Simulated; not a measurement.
# MgSe: a listed cell, distorted in several ways, part 2 of 2

How do energy, forces, pressure and gap of MgSe change under moves of single atoms, further strains and shifts, other functionals? Each case is one self-consistent run.

DFT PBE, scalar-relativistic, plane waves, PAW.

## Step 7: A distortion of lower symmetry

What differs from the listed cell: strain xx, yy, zz, yz, xz, xy = +0.5, +1.1, +0.5, +1.0, -0.9, +1.0 %; atoms moved by 0.15 Å root mean square, at most 0.15 Å.

Input file input.yaml:

```yaml
crystal:
  lattice:
    - [0.0037111596, 3.0311564187, 3.0145601129]
    - [2.9588927186, 0.0593785539, 2.9588927186]
    - [3.0145601129, 3.0311564187, 0.0037111596]
  atoms:
    - { symbol: Mg, position: [-0.0053601664, -0.0295517045, -0.0053601664] }
    - { symbol: Se, position: [0.2553601664, 0.2795517045, 0.2553601664] }
basis:
  ecutwfc: 420
kpoints:
  mp_grid: { grid: [8, 8, 8] }
hamiltonian:
  xc: pbe
scf:
  occupations: { method: gaussian, width: 0.02 }
output:
  forces: true
  stress: true
  eigenvalues: true
```

On the command line:

```console
$ dft run input.yaml --threads 1 --pin off --max-ram 1331MiB --backend cpu --events-out ev --progress --plain --runs-dir out
```

Standard output, cut to the lines that bear on the results:

```text
Warning: RAYON_NUM_THREADS=1 ignored (pool sized by the plan → 1); use --threads N
[...]
Pseudopotentials: kind: paw
Pseudopotential: Mg, paw, valence charge 10, recommended cutoff 420 eV (normal), Mg.paw
Pseudopotential: Se, paw, valence charge 16, recommended cutoff 420 eV (normal), Se.paw
Functional definition: PBE
[...]
Crystal: 2 atoms, lattice volume = 53.468 Å³
Basis set: ecut = 420 eV, 1027 PW (Γ), exchange–correlation on 60×60×60 points (8 copies of the dense FFT grid, shifted against one another)
Bands: 17, of which v1, the nominal top of the filled ones, is band 13 counted from 1 (12 counted from 0)
Symmetry: 2 space group operations
Space group: Cm (ITA 8), of the structure as read, at distance tolerance 3.8e-5 Å
k-points: 150 of 512 (time reversal used)
[...]
SCF iter   1: F=—  HF=-7395.154033 eV  |F-HF|=—  |Δ(HF+E_count)|=         —  Δρ=7.47e-4  dr2=3.86e-4  ethr=1.77e-3  ⟨swp⟩=6.0  Hψ=12890  notcnv=0
[...]
SCF iter   6: F=-7395.154012 eV  HF=-7395.154012 eV  |F-HF|=2.12e-9  |Δ(HF+E_count)|=   6.58e-8  Δρ=3.03e-6  dr2=4.33e-9  ethr=1.97e-10  ⟨swp⟩=2.7  Hψ=9647  notcnv=0
[...]
SCF converged after 6 iterations
Free energy (F): -7395.154012 eV
[...]
E sigma→0 (E₀):  -7395.154012 eV
Fermi energy:    5.443394 eV
[...]
--- Forces (eV/Å), atoms counted from 1 ---
  atom   1  Mg     1.04889693    -0.58182187     1.04889693
  atom   2  Se    -1.04887030     0.58179607    -1.04887030
[...]
--- Stress (GPa, compression-positive) ---
        1.830721      -4.280172       1.688913
       -4.280171       3.173533      -4.280171
        1.688913      -4.280172       1.830721
  P = ⅓ Tr σ = 2.2783 GPa (22.783 kbar)
--- Band table (eV; the first three rows and the last of 150) ---
  k-point 0: bands = ["-70.4293", "-41.5039", "-41.5009", "-41.4862", "-41.4831", "-41.4827", "-37.2052", "-37.1765", "-37.1691", "-7.5817", "3.7076", "3.8942", "4.3275", "6.5593", "10.9349", "11.0290", "11.5052"]
[...]
```

Wall time 20 s (1 thread of an x86-64 CPU, shared host); peak memory 0.46 GiB.

Sizes of the forces (eV/Å): Mg1 1.59, Se2 1.59.

## Step 8: Another functional, on a distorted cell: PBEsol

What differs from the listed cell: strain xx, yy, zz, yz, xz, xy = -0.7, -0.7, -0.7, +0.0, +0.0, +0.0 %.

Input file input.yaml:

```yaml
crystal:
  lattice:
    - [0.0, 2.9495702856, 2.9495702856]
    - [2.9495702856, 0.0, 2.9495702856]
    - [2.9495702856, 2.9495702856, 0.0]
  atoms:
    - { symbol: Mg, position: [0.0, 0.0, 0.0] }
    - { symbol: Se, position: [0.25, 0.25, 0.25] }
basis:
  ecutwfc: 420
kpoints:
  mp_grid: { grid: [8, 8, 8] }
hamiltonian:
  xc: pbesol
scf:
  occupations: { method: gaussian, width: 0.02 }
output:
  forces: true
  stress: true
  eigenvalues: true
  populations: true
```

On the command line:

```console
$ dft run input.yaml --threads 1 --pin off --max-ram 1331MiB --backend cpu --events-out ev --progress --plain --runs-dir out
```

Standard output, cut to the lines that bear on the results:

```text
Warning: RAYON_NUM_THREADS=1 ignored (pool sized by the plan → 1); use --threads N
[...]
[... 3 set-up lines as earlier in the session ...]
Functional definition: PBEsol
[...]
Crystal: 2 atoms, lattice volume = 51.322 Å³
Basis set: ecut = 420 eV, 965 PW (Γ), exchange–correlation on 60×60×60 points (8 copies of the dense FFT grid, shifted against one another)
Bands: 17, of which v1, the nominal top of the filled ones, is band 13 counted from 1 (12 counted from 0)
[... 1 set-up line as earlier in the session ...]
Space group: F-43m (ITA 216), of the structure as read, at distance tolerance 3.7e-5 Å
k-points: 29 of 512 (time reversal used)
[...]
SCF converged after 6 iterations
Free energy (F): -7338.680792 eV
[...]
E sigma→0 (E₀):  -7338.680792 eV
Fermi energy:    5.599983 eV
[...]
--- Forces (eV/Å), atoms counted from 1 ---
  atom   1  Mg     0.00000000    -0.00000000    -0.00000000
  atom   2  Se    -0.00000000     0.00000000    -0.00000000
[...]
--- Stress (GPa, compression-positive) ---
        0.949914       0.000000      -0.000000
       -0.000000       0.949914       0.000000
       -0.000000       0.000000       0.949914
  P = ⅓ Tr σ = 0.9499 GPa (9.499 kbar)
--- Band table (eV; the first three rows and the last of 29) ---
  k-point 0: bands = ["-69.6332", "-41.2808", "-41.2808", "-41.2808", "-41.2760", "-41.2760", "-36.5758", "-36.5758", "-36.5758", "-7.4092", "4.2997", "4.2997", "4.2997", "6.9001", "11.4299", "11.4299", "11.4299"]
[...]
--- Löwdin populations: 2 sites ---
  site symbol       q [e]
     0     Mg      8.6055
     1     Se     17.2696
  spilling = 0.004806 (of n_electrons = 26.000000)
```

It took 5.9 s on 1 thread of an x86-64 CPU, shared host; peak memory 0.34 GiB.

Per atom:

```tsv
atom	Löwdin electrons
Mg1	8.61
Se2	17.27
```

## Step 9: Changed: chi_scale 0.1, preconditioner resta

Changes to input.yaml since step 8:

```diff
@@ -16,6 +16,7 @@
   occupations: { method: gaussian, width: 0.02 }
+  initial_density: { chi_scale: 0.1 }
+  mixing: { preconditioner: resta }
 output:
   forces: true
+  eigenvalues: true
   stress: true
-  eigenvalues: true
-  populations: true
```

On the command line:

```console
$ dft run input.yaml --threads 1 --pin off --max-ram 1331MiB --backend cpu --events-out ev --progress --plain --runs-dir out
```

Standard output, cut to the lines that bear on the results:

```text
Warning: RAYON_NUM_THREADS=1 ignored (pool sized by the plan → 1); use --threads N
[...]
[... 4 set-up lines as earlier in the session ...]
[...]
Crystal: 2 atoms, lattice volume = 51.322 Å³
Basis set: ecut = 420 eV, 965 PW (Γ), exchange–correlation on 60×60×60 points (8 copies of the dense FFT grid, shifted against one another)
Bands: 17, of which v1, the nominal top of the filled ones, is band 13 counted from 1 (12 counted from 0)
[... 2 set-up lines as earlier in the session ...]
k-points: 29 of 512 (time reversal used)
[...]
SCF iter   1: F=—  HF=-7338.939877 eV  |F-HF|=—  |Δ(HF+E_count)|=         —  Δρ=4.39e-2  dr2=7.10e-1  ethr=3.10e-3  ⟨swp⟩=6.0  Hψ=2419  notcnv=0
[...]
SCF iter   8: F=-7338.680792 eV  HF=-7338.680792 eV  |F-HF|=6.41e-9  |Δ(HF+E_count)|=   3.98e-7  Δρ=2.28e-6  dr2=3.22e-9  ethr=3.85e-10  ⟨swp⟩=6.6  Hψ=2287  notcnv=0
[...]
SCF converged after 8 iterations
Free energy (F): -7338.680792 eV
[...]
E sigma→0 (E₀):  -7338.680792 eV
Fermi energy:    5.599993 eV
[...]
--- Forces (eV/Å), atoms counted from 1 ---
  atom   1  Mg     0.00000000    -0.00000000    -0.00000000
  atom   2  Se    -0.00000000     0.00000000    -0.00000000
[...]
--- Stress (GPa, compression-positive) ---
        0.949922       0.000000      -0.000000
        0.000000       0.949922       0.000000
       -0.000000       0.000000       0.949922
  P = ⅓ Tr σ = 0.9499 GPa (9.499 kbar)
--- Band table (eV; the first three rows and the last of 29) ---
  k-point 0: bands = ["-69.6332", "-41.2807", "-41.2807", "-41.2807", "-41.2759", "-41.2759", "-36.5758", "-36.5758", "-36.5758", "-7.4092", "4.2997", "4.2997", "4.2997", "6.9001", "11.4299", "11.4299", "11.4299"]
[...]
```

Wall time 5.3 s (1 thread of an x86-64 CPU, shared host); peak memory 0.32 GiB.

```tsv
run	ending	energy change	pressure (GPa)	gap (eV)	force (eV/Å)	cycles	time
step 8	converged	0	0.9	2.60	0.00	6	5.9 s
variant	converged	0.0 meV/atom	0.9	2.60	0.00	8	5.3 s
```

The changed start and mixing doesn't alter the result here (within 0.5 meV/atom). Cost: 8 SCF cycles against 6.

## Step 10: Summary of results

What follows sums up all 2 parts.

| step | case | energy (meV/atom) | pressure (GPa) | largest force (eV/Å) | gap on the mesh (eV) |
| --- | --- | --- | --- | --- | --- |
| 2 | a distortion that keeps the symmetry | +0.0 | 5.8 | 0.00 | 3.01 |
| 5 | one atom moved | -12.7 | 1.8 | 0.75 | 2.48 |
| 7 | a distortion of lower symmetry | +74.9 | 2.3 | 1.59 | 2.23 |
| 8 | another functional, on a distorted cell: PBEsol | n/a | 0.9 | 0.00 | 2.60 |

Energies are counted from step 2, with the smearing taken to zero. Other atoms or functionals have another zero of energy (n/a). 

Among the distorted cells of the listed formula and level the largest force, 1.59 eV/Å, comes in step 7, shared by 2 atoms. Among the distorted cells of the listed formula and level the gap runs from 2.23 eV to 3.01 eV.

The gaps are Kohn-Sham values of a semilocal functional, not quasiparticle or optical gaps. Such gaps usually fall short of the measured ones.
